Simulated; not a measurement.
# Al2GaN3: Y on a Al site

What does Y on a Al site do to the electrons of Al2GaN3 (Cm host)? The defect is relaxed in a supercell and its densities are compared with the perfect crystal's.

Program: an electronic-structure code. Level of theory: DFT PBE, scalar-relativistic, plane waves, PAW. These are calculated values, not measurements.

## Step 1: The starting structure

The structure is monoclinic, space group Cm (No. 8). Conventional cell: a = 11.479 Å, b = 3.132 Å, c = 7.414 Å, α = 90.00°, β = 104.82°, γ = 90.00°. Al (site symmetry m) is surrounded by 4 N at 1.88 to 1.91 Å. Around Al (site symmetry m) lie 4 N at 1.89 to 1.90 Å. Al (site symmetry m) has 4 N at 1.90 to 1.91 Å in its first shell of neighbours. Al (site symmetry m) is surrounded by 4 N at 1.90 Å. Ga (site symmetry m) has 4 N at 1.93 to 1.96 Å in its first shell of neighbours. N (site symmetry m) is surrounded by 3 Al at 1.90 Å and 1 Ga at 1.96 Å. N (site symmetry m) is surrounded by 3 Al at 1.89 to 1.90 Å and 1 Ga at 1.96 Å. Only part of the 12 independent sites is listed.

Coordinates:

```xyz
48
Lattice="0.0000 -6.2643 0.0000 -3.8433 -1.5661 -7.1678 7.6355 -1.5661 -7.1678" Properties=species:S:1:pos:R:3 pbc="T T T"
Al    2.4124   -3.1322  -11.5453
Al    0.5163   -3.1322   -4.3775
Al    2.4124   -6.2643  -11.5453
Al    0.5163   -6.2643   -4.3775
Al    1.0446   -3.1322   -8.7689
Al   -0.8515   -3.1322   -1.6010
Al    1.0446   -6.2643   -8.7689
Al   -0.8515   -6.2643   -1.6010
Al   -2.1269   -1.5661   -3.9824
Al   -2.1269   -4.6982   -3.9824
Al    3.6125   -3.1322   -3.9824
Al    3.6125   -6.2643   -3.9824
Al    2.3018   -1.5661   -6.3556
Al    2.3018   -4.6982   -6.3556
Al    4.1979   -4.6982  -13.5235
Al    4.1979   -7.8304  -13.5235
Ga   -0.7693   -1.5661   -6.7534
Ga   -0.7693   -4.6982   -6.7534
Ga    4.9702   -3.1322   -6.7534
Ga    4.9702   -6.2643   -6.7534
Ga    1.7855   -1.5661   -1.9952
Ga    1.7855   -4.6982   -1.9952
Ga    3.6816   -4.6982   -9.1630
Ga    3.6816   -7.8304   -9.1630
N    -2.5022   -1.5661   -5.8404
N    -2.5022   -4.6982   -5.8404
N     3.2372   -3.1322   -5.8404
N     3.2372   -6.2643   -5.8404
N     0.0648   -1.5661   -1.0546
N     0.0648   -4.6982   -1.0546
N     1.9609   -4.6982   -8.2225
N     1.9609   -7.8304   -8.2225
N     0.7296   -3.1322  -10.6450
N    -1.1665   -3.1322   -3.4771
N     0.7296   -6.2643  -10.6450
N    -1.1665   -6.2643   -3.4771
N    -0.6166   -3.1322   -7.8757
N    -0.6166   -6.2643   -7.8757
N     5.1229   -4.6982   -7.8757
N     5.1229   -7.8304   -7.8757
N     3.8143   -3.1322  -10.2952
N     1.9182   -3.1322   -3.1274
N     3.8143   -6.2643  -10.2952
N     1.9182   -6.2643   -3.1274
N     0.6483   -1.5661   -5.4204
N     0.6483   -4.6982   -5.4204
N     2.5445   -4.6982  -12.5882
N     2.5445   -7.8304  -12.5882
```

The runs take a perfect supercell of 48 atoms; the defect goes to fractional position (0.097, 0.861, 0.750).

## Step 2: The perfect supercell

Contents of input.yaml:

```yaml
crystal:
  lattice:
    - [1.0e-06, -6.264317, -1.0e-06]
    - [-3.843322, -1.566079, -7.167839]
    - [7.635524, -1.566079, -7.167839]
  atoms:
    - { symbol: Al, position: [0.097322, 0.861258, 0.749453] }
    - { symbol: Al, position: [0.347322, 0.361258, 0.249453] }
    - { symbol: Al, position: [0.597322, 0.861258, 0.749453] }
    - { symbol: Al, position: [0.847322, 0.361258, 0.249453] }
    - { symbol: Al, position: [0.19416, 0.722752, 0.500609] }
    - { symbol: Al, position: [0.44416, 0.222752, 0.000609] }
    - { symbol: Al, position: [0.69416, 0.722752, 0.500609] }
    - { symbol: Al, position: [0.94416, 0.222752, 0.000609] }
    - { symbol: Al, position: [0.111101, 0.554865, 0.000732] }
    - { symbol: Al, position: [0.611101, 0.554865, 0.000732] }
    - { symbol: Al, position: [0.361101, 0.054865, 0.500732] }
    - { symbol: Al, position: [0.861101, 0.054865, 0.500732] }
    - { symbol: Al, position: [0.028329, 0.389279, 0.497406] }
    - { symbol: Al, position: [0.528329, 0.389279, 0.497406] }
    - { symbol: Al, position: [0.278329, 0.889279, 0.997406] }
    - { symbol: Al, position: [0.778329, 0.889279, 0.997406] }
    - { symbol: Ga, position: [0.014455, 0.693737, 0.248442] }
    - { symbol: Ga, position: [0.514455, 0.693737, 0.248442] }
    - { symbol: Ga, position: [0.264455, 0.193737, 0.748442] }
    - { symbol: Ga, position: [0.764455, 0.193737, 0.748442] }
    - { symbol: Ga, position: [0.180412, 0.029604, 0.248747] }
    - { symbol: Ga, position: [0.680412, 0.029604, 0.248747] }
    - { symbol: Ga, position: [0.430412, 0.529604, 0.748747] }
    - { symbol: Ga, position: [0.930412, 0.529604, 0.748747] }
    - { symbol: "N", position: [0.046299, 0.759976, 0.054829] }
    - { symbol: "N", position: [0.546299, 0.759976, 0.054829] }
    - { symbol: "N", position: [0.296299, 0.259976, 0.554829] }
    - { symbol: "N", position: [0.796299, 0.259976, 0.554829] }
    - { symbol: "N", position: [0.213217, 0.092221, 0.054912] }
    - { symbol: "N", position: [0.713217, 0.092221, 0.054912] }
    - { symbol: "N", position: [0.463217, 0.592221, 0.554912] }
    - { symbol: "N", position: [0.963217, 0.592221, 0.554912] }
    - { symbol: "N", position: [0.128724, 0.924308, 0.560796] }
    - { symbol: "N", position: [0.378724, 0.424308, 0.060796] }
    - { symbol: "N", position: [0.628724, 0.924308, 0.560796] }
    - { symbol: "N", position: [0.878724, 0.424308, 0.060796] }
    - { symbol: "N", position: [0.225312, 0.784584, 0.314169] }
    - { symbol: "N", position: [0.725312, 0.784584, 0.314169] }
    - { symbol: "N", position: [0.475312, 0.284584, 0.814169] }
    - { symbol: "N", position: [0.975312, 0.284584, 0.814169] }
    - { symbol: "N", position: [0.140922, 0.623115, 0.813196] }
    - { symbol: "N", position: [0.390922, 0.123115, 0.313196] }
    - { symbol: "N", position: [0.640922, 0.623115, 0.813196] }
    - { symbol: "N", position: [0.890922, 0.123115, 0.313196] }
    - { symbol: "N", position: [0.060948, 0.446534, 0.309674] }
    - { symbol: "N", position: [0.560948, 0.446534, 0.309674] }
    - { symbol: "N", position: [0.310948, 0.946534, 0.809674] }
    - { symbol: "N", position: [0.810948, 0.946534, 0.809674] }
basis:
  ecutwfc: 420
  fft_grid_basis: typed
kpoints:
  mp_grid: { grid: [2, 2, 1] }
hamiltonian:
  xc: pbe
  pseudopotentials: { kind: paw }
scf:
  occupations: { method: gaussian, width: 0.05 }
output:
  forces: true
  stress: false
  eigenvalues: true
  bader: false
  write_density: true
  volumetric_format: npy
```

On the command line:

```
dft run input.yaml --threads 4 --pin off --max-ram 10240MiB --backend cpu --events-out ev --progress --plain --runs-dir out
```

What it wrote (excerpt; [...] marks lines left out):

```text
Warning: RAYON_NUM_THREADS=4 ignored (pool sized by the plan → 4); use --threads N
[...]
Pseudopotentials: kind: paw
Pseudopotential: Al, paw, valence charge 3, recommended cutoff 420 eV (normal), Al.paw
Pseudopotential: Ga, paw, valence charge 13, recommended cutoff 420 eV (normal), Ga.paw
Pseudopotential: N, paw, valence charge 5, recommended cutoff 420 eV (normal), N.paw
Functional definition: PBE
[...]
Crystal: 48 atoms, lattice volume = 515.419 Å³
Basis set: ecut = 420 eV, 10085 PW (Γ), exchange–correlation on 90×120×144 points (8 copies of the dense FFT grid, shifted against one another)
Bands: 184, of which v1, the nominal top of the filled ones, is band 136 counted from 1 (135 counted from 0)
[...]
SCF iter   7: F=-48130.695524 eV  HF=-48130.695524 eV  |F-HF|=1.67e-8  |Δ(HF+E_count)|=   4.59e-7  Δρ=3.33e-6  dr2=5.11e-8  ethr=3.68e-11  ⟨swp⟩=8.2  Hψ=2561  notcnv=0
[...]
SCF converged after 7 iterations
Free energy (F): -48130.695524 eV
[...]
E sigma→0 (E₀):  -48130.695524 eV
Fermi energy:    9.746175 eV
[...]
--- Forces (eV/Å), atoms counted from 1 ---
  atom   1  Al    -0.00007954    -0.00672123     0.00269153
  atom   2  Al    -0.00007954    -0.00672123     0.00269153
  atom   3  Al    -0.00007954    -0.00672123     0.00269153
  atom   4  Al    -0.00007954    -0.00672123     0.00269153
  atom   5  Al     0.00512180     0.01056108    -0.01588141
  atom   6  Al     0.00512180     0.01056108    -0.01588141
  atom   7  Al     0.00512180     0.01056108    -0.01588141
  atom   8  Al     0.00512180     0.01056108    -0.01588141
[...]
--- Band table (eV) ---
[...]
```

It took 6.1 s on 4 threads of Arm Neoverse V2, shared host; peak memory 2 GiB.

## Step 3: Relaxing the defect cell

Atoms within 3.2 Å of the site are nudged at random by about 0.03 Å, and the nearest get small starting moments, so that symmetry and spin can break.

Contents of input.yaml:

```yaml
crystal:
  lattice:
    - [1.0e-06, -6.264317, -1.0e-06]
    - [-3.843322, -1.566079, -7.167839]
    - [7.635524, -1.566079, -7.167839]
  atoms:
    - { symbol: "Y", position: [0.0960532242, 0.8666866878, 0.7515510099], spin: 0.5 }
    - { symbol: Al, position: [0.347322, 0.361258, 0.249453] }
    - { symbol: Al, position: [0.5937907901, 0.866417014, 0.7527645196] }
    - { symbol: Al, position: [0.847322, 0.361258, 0.249453] }
    - { symbol: Al, position: [0.1962440804, 0.7249928242, 0.5001042572] }
    - { symbol: Al, position: [0.44416, 0.222752, 0.000609] }
    - { symbol: Al, position: [0.69416, 0.722752, 0.500609] }
    - { symbol: Al, position: [0.94416, 0.222752, 0.000609] }
    - { symbol: Al, position: [0.114886323, 0.5539257292, 0.00212562] }
    - { symbol: Al, position: [0.611101, 0.554865, 0.000732] }
    - { symbol: Al, position: [0.3506567563, 0.06034578, 0.5007484222] }
    - { symbol: Al, position: [0.8607579569, 0.050094182, 0.4987222947] }
    - { symbol: Al, position: [0.028329, 0.389279, 0.497406] }
    - { symbol: Al, position: [0.528329, 0.389279, 0.497406] }
    - { symbol: Al, position: [0.2809365468, 0.8871502463, 0.9979821424] }
    - { symbol: Al, position: [0.7866525836, 0.8905578057, 0.9971632829] }
    - { symbol: Ga, position: [0.014455, 0.693737, 0.248442] }
    - { symbol: Ga, position: [0.514455, 0.693737, 0.248442] }
    - { symbol: Ga, position: [0.2632636996, 0.1950236246, 0.7465445952] }
    - { symbol: Ga, position: [0.7658769482, 0.1978860269, 0.7489488487] }
    - { symbol: Ga, position: [0.180412, 0.029604, 0.248747] }
    - { symbol: Ga, position: [0.680412, 0.029604, 0.248747] }
    - { symbol: Ga, position: [0.4254515949, 0.5316463297, 0.7563307464] }
    - { symbol: Ga, position: [0.9196872059, 0.5298703788, 0.7452606688] }
    - { symbol: "N", position: [0.0522045113, 0.7560488531, 0.0573619377] }
    - { symbol: "N", position: [0.546299, 0.759976, 0.054829] }
    - { symbol: "N", position: [0.296299, 0.259976, 0.554829] }
    - { symbol: "N", position: [0.796299, 0.259976, 0.554829] }
    - { symbol: "N", position: [0.213217, 0.092221, 0.054912] }
    - { symbol: "N", position: [0.713217, 0.092221, 0.054912] }
    - { symbol: "N", position: [0.463217, 0.592221, 0.554912] }
    - { symbol: "N", position: [0.963217, 0.592221, 0.554912] }
    - { symbol: "N", position: [0.1221954833, 0.9213934657, 0.5605316207], spin: 0.5 }
    - { symbol: "N", position: [0.378724, 0.424308, 0.060796] }
    - { symbol: "N", position: [0.628724, 0.924308, 0.560796] }
    - { symbol: "N", position: [0.878724, 0.424308, 0.060796] }
    - { symbol: "N", position: [0.225312, 0.784584, 0.314169] }
    - { symbol: "N", position: [0.725312, 0.784584, 0.314169] }
    - { symbol: "N", position: [0.475312, 0.284584, 0.814169] }
    - { symbol: "N", position: [0.975312, 0.284584, 0.814169] }
    - { symbol: "N", position: [0.1492156126, 0.6268938852, 0.8122805598], spin: 0.5 }
    - { symbol: "N", position: [0.390922, 0.123115, 0.313196] }
    - { symbol: "N", position: [0.640922, 0.623115, 0.813196] }
    - { symbol: "N", position: [0.890922, 0.123115, 0.313196] }
    - { symbol: "N", position: [0.060948, 0.446534, 0.309674] }
    - { symbol: "N", position: [0.560948, 0.446534, 0.309674] }
    - { symbol: "N", position: [0.2999186219, 0.9447081612, 0.8140160454], spin: 0.5 }
    - { symbol: "N", position: [0.8114680441, 0.9457265871, 0.8064491827], spin: 0.5 }
magnetization:
  spin_polarized: true
basis:
  ecutwfc: 420
  fft_grid_basis: typed
kpoints:
  mp_grid: { grid: [2, 2, 1] }
hamiltonian:
  xc: pbe
  pseudopotentials: { kind: paw }
scf:
  occupations: { method: gaussian, width: 0.05 }
output:
  forces: true
  stress: false
  eigenvalues: false
  bader: false
  write_density: false
  volumetric_format: npy
  populations: true
relax:
  adjacent_minimum: "off"
  max_steps: 30
  f_tol: 0.05
```

On the command line:

```
dft run input.yaml --threads 4 --pin off --max-ram 10240MiB --backend cpu --events-out ev --progress --plain --runs-dir out
```

What it wrote:

```text
settings of this run that can trade accuracy for cost: output.eigenvalues: false. Do not mix this run's numbers with those of runs without the same settings; the input reference describes each key
Warning: RAYON_NUM_THREADS=4 ignored (pool sized by the plan → 4); use --threads N
Engine: dft, aarch64-unknown-linux-gnu
[... 1 set-up line as earlier in the session ...]
Pseudopotential: Y, paw, valence charge 11, recommended cutoff 420 eV (normal), Y.paw
[... 4 set-up lines as earlier in the session ...]
  parameter kappa = 0.804
  parameter beta = 0.06672455060314922
  exchange = pbe_x(kappa = kappa, mu = beta*pi^2/3)
  correlation = pbe_c(beta = beta)
Crystal: 48 atoms, lattice volume = 515.419 Å³
Basis set: ecut = 420 eV, 10085 PW (Γ), exchange–correlation on 90×120×144 points (8 copies of the dense FFT grid, shifted against one another)
Bands: 190, of which v1, the nominal top of the filled ones, is band 140 counted from 1 (139 counted from 0)
Symmetry: 1 space group operations
Space group: P1 (ITA 1), of the structure as read, at distance tolerance 8.0e-5 Å
Magnetic group: BNS 1.1 (UNI 1), of the structure as read, at distance tolerance 8.0e-5 Å
k-points: 4
Non-local potential: Y, projectors of the file, l = 0: 3, l = 1: 2, l = 2: 2, l = 3: 1
Non-local potential: Al, projectors of the file, l = 0: 2, l = 1: 2, l = 2: 1
Non-local potential: Ga, projectors of the file, l = 0: 2, l = 1: 2, l = 2: 3, l = 3: 1
Non-local potential: N, projectors of the file, l = 0: 2, l = 1: 2, l = 2: 1
PAW form: soft (Blöchl's): semilocal exchange-correlation on the pseudo side does not see the compensation charge
PAW one-centre angular grid: Y, 590 points (default); XC on 64 Gauss nodes
PAW one-centre angular grid: Al, 110 points (default); XC on 64 Gauss nodes
PAW one-centre angular grid: Ga, 590 points (default); XC on 64 Gauss nodes
PAW one-centre angular grid: N, 110 points (default); XC on 64 Gauss nodes
Initial density: superposition of atomic densities (chi_scale 0.1, normalization cell, long waves kept (reshape's long-wave potential 0.30 eV rms))
Starting moments: Σ|m| = 2.5 μB on 5 of 48 sites
Initial wavefunctions: pseudopotential atomic-orbital guess
Functional: x = pbe(κ = 0.804, μ = 0.2195149727645171), c = pbe(β = 0.06672455060314922)
SCF iter   1: F=—  HF=-51432.262076 eV  |F-HF|=—  |Δ(HF+E_count)|=         —  Δρ=6.38e-2 (↑5.99e-2 ↓6.38e-2)  dr2=8.85e1  dr2_m=4.37e-1  M=0.000 μB ∫|m|=0.516 μB  β_m=0.30  ethr=3.10e-3  ⟨swp⟩=5.8  Hψ=5834  notcnv=0  defer=136
Mixer restart at iter 1: flushing history
preconditioner: auto → Resta (q_TF=auto, 2.464 Å⁻¹)  ε∞=3.8  [insulator: Δε(μ)=2.015 eV  Ē_g=16.209 eV  σ=0.050 eV  W_gap=1.00  n_scr=138 (ndim 8)  ℏωp=27.3 eV  f_vac=0.000  D(μ)=0.00/eV (n_scr^D=0)  ε∞_Penn≈3.8]
spin=Collinear: Resta preconditioning applied to the charge; magnetization (m = ρ↑ − ρ↓) channel mixes plain (no charge-response kernel on spin).
SCF iter   2: F=—  HF=-51426.948427 eV  |F-HF|=—  |Δ(HF+E_count)|=    5.31e0  Δρ=3.66e-2 (↑3.22e-2 ↓3.66e-2)  dr2=2.80e1  dr2_m=2.42e-1  M=0.000 μB ∫|m|=0.390 μB  β_m=0.46  ethr=3.10e-3  ⟨swp⟩=3.0  Hψ=2911  notcnv=0  defer=345
SCF iter   3: F=—  HF=-51434.089019 eV  |F-HF|=—  |Δ(HF+E_count)|=    7.14e0  Δρ=1.39e-2 (↑1.24e-2 ↓1.39e-2)  dr2=3.48e0  dr2_m=4.05e-2  M=0.000 μB ∫|m|=0.184 μB  β_m=0.67  ethr=3.10e-3  ⟨swp⟩=3.0  Hψ=2729  notcnv=0  defer=345
SCF iter   4: F=—  HF=-51434.915022 eV  |F-HF|=—  |Δ(HF+E_count)|=   8.26e-1  Δρ=2.94e-3 (↑2.94e-3 ↓2.73e-3)  dr2=1.53e-1  dr2_m=4.99e-4  M=0.000 μB ∫|m|=0.042 μB  β_m=0.83  ethr=1.24e-3  ⟨swp⟩=2.9  Hψ=2544  notcnv=0  defer=353
SCF iter   5: F=—  HF=-51434.980915 eV  |F-HF|=—  |Δ(HF+E_count)|=         —  Δρ=1.45e-3 (↑1.45e-3 ↓1.41e-3)  dr2=3.33e-2  dr2_m=1.15e-5  M=0.000 μB ∫|m|=0.007 μB  β_m=0.83  ethr=5.47e-5  ⟨swp⟩=2.0  Hψ=2648  notcnv=0  defer=353
[... 107 lines left out ...]
    - { symbol: Ga, position: [0.26670850823980546, 0.200501985805988, 0.7502388133602502] }
    - { symbol: Ga, position: [0.7597134129872989, 0.1951765681479531, 0.7482932420236393] }
    - { symbol: Ga, position: [0.17880616328395177, 0.03144371905455884, 0.2512360249179316] }
    - { symbol: Ga, position: [0.6794516059295284, 0.03131657603189525, 0.24724187929145475] }
    - { symbol: Ga, position: [0.43445337311768056, 0.5269381986666847, 0.7483930741276581] }
    - { symbol: Ga, position: [0.926125222112807, 0.5217537765809026, 0.7492490544603818] }
    - { symbol: N, position: [0.047585826751910004, 0.7609829492482336, 0.04845778634158762] }
    - { symbol: N, position: [0.5470556784648846, 0.7566898854098973, 0.05933461225610623] }
    - { symbol: N, position: [0.2960052063159754, 0.26045763565176255, 0.555409784765081] }
    - { symbol: N, position: [0.7966432988922347, 0.25995546924481905, 0.5542668432865887] }
    - { symbol: N, position: [0.21275960184187392, 0.09536922882276946, 0.05791040722363668] }
    - { symbol: N, position: [0.7127657344446324, 0.09294855621468248, 0.05627367653745553] }
    - { symbol: N, position: [0.4623557717866535, 0.5943713818144353, 0.5539823035642479] }
    - { symbol: N, position: [0.96340420184371, 0.5923568929709611, 0.5546591638410252] }
    - { symbol: N, position: [0.13241400803364833, 0.9325915406643077, 0.5361281028249127] }
    - { symbol: N, position: [0.38228731488037726, 0.4237592955700776, 0.06365818173527199] }
    - { symbol: N, position: [0.6280407082285704, 0.9255258339332867, 0.5610860645809308] }
    - { symbol: N, position: [0.8744144653325615, 0.4226456483554788, 0.06331164668567439] }
    - { symbol: N, position: [0.22447585672240522, 0.7846404864160959, 0.3079846720180074] }
    - { symbol: N, position: [0.7257084287063074, 0.7860367435475365, 0.31393373701315663] }
    - { symbol: N, position: [0.4787405115581827, 0.28807839680550307, 0.8151313288821329] }
    - { symbol: N, position: [0.9719534936007006, 0.27922131954902, 0.8150023137975503] }
    - { symbol: N, position: [0.14512299999638295, 0.5824235442351837, 0.8252594132480913] }
    - { symbol: N, position: [0.3928802541992932, 0.12667602067112235, 0.310351485052717] }
    - { symbol: N, position: [0.6393351846716939, 0.6267457385422803, 0.8128920807982183] }
    - { symbol: N, position: [0.8870441672363694, 0.12612644754768287, 0.31003050340362903] }
    - { symbol: N, position: [0.05964211719096629, 0.44782209542466245, 0.30852590109187894] }
    - { symbol: N, position: [0.559652600660576, 0.4469125045383838, 0.31234861308532197] }
    - { symbol: N, position: [0.33112132347890577, 0.9607472166439557, 0.8203237735103089] }
    - { symbol: N, position: [0.781805754390904, 0.9567235612791273, 0.8188655713976942] }
--- Löwdin populations: 48 sites ---
  site symbol       q [e]    m [muB]
     0      Y     10.1082    -0.0000
     1     Al      1.8834    -0.0000
     2     Al      1.9074     0.0000
     3     Al      1.8841    -0.0000
     4     Al      1.8988    -0.0000
     5     Al      1.8701    -0.0000
     6     Al      1.8905    -0.0000
     7     Al      1.8749    -0.0000
     8     Al      1.9021    -0.0000
     9     Al      1.8861    -0.0000
    10     Al      1.9050    -0.0000
    11     Al      1.9032    -0.0000
    12     Al      1.8910    -0.0000
    13     Al      1.8901     0.0000
    14     Al      1.8840     0.0000
    15     Al      1.8833     0.0000
    16     Ga     12.2509     0.0000
    17     Ga     12.2502     0.0000
    18     Ga     12.2398    -0.0000
    19     Ga     12.2489    -0.0000
    20     Ga     12.2303     0.0000
    21     Ga     12.2456     0.0000
    22     Ga     12.2637     0.0000
    23     Ga     12.2575    -0.0000
    24      N      5.9472    -0.0000
    25      N      5.9705    -0.0000
    26      N      5.9569     0.0000
    27      N      5.9594    -0.0000
    28      N      5.9649    -0.0000
    29      N      5.9652    -0.0000
    30      N      5.9539    -0.0000
    31      N      5.9540     0.0000
    32      N      5.9698    -0.0000
    33      N      6.0361     0.0000
    34      N      6.0178     0.0000
    35      N      6.0348     0.0000
    36      N      5.8284    -0.0000
    37      N      5.8186    -0.0000
    38      N      5.8197     0.0000
    39      N      5.8183     0.0000
    40      N      5.8163     0.0000
    41      N      5.9061    -0.0000
    42      N      5.8864    -0.0000
    43      N      5.9072     0.0000
    44      N      5.9602     0.0000
    45      N      5.9718     0.0000
    46      N      5.8884    -0.0000
    47      N      5.8898    -0.0000
  spilling = 0.004675 (of n_electrons = 280.000000)
settings of this run that can trade accuracy for cost: output.eigenvalues: false. Do not mix this run's numbers with those of runs without the same settings; the input reference describes each key
```

Run time: 80 s. Hardware: 4 threads of Arm Neoverse V2, shared host; peak memory 2.3 GiB.

| step | energy from step 1 (eV) | largest force component (eV/Å) |
| --- | --- | --- |
| 1 | 0.000 | 9.798 |
| 2 | -4.372 | 2.493 |
| 3 | -4.959 | 0.265 |
| 4 | -4.982 | 0.107 |
| 5 | -4.985 | 0.030 |

(Continued in part 2 of 3.)
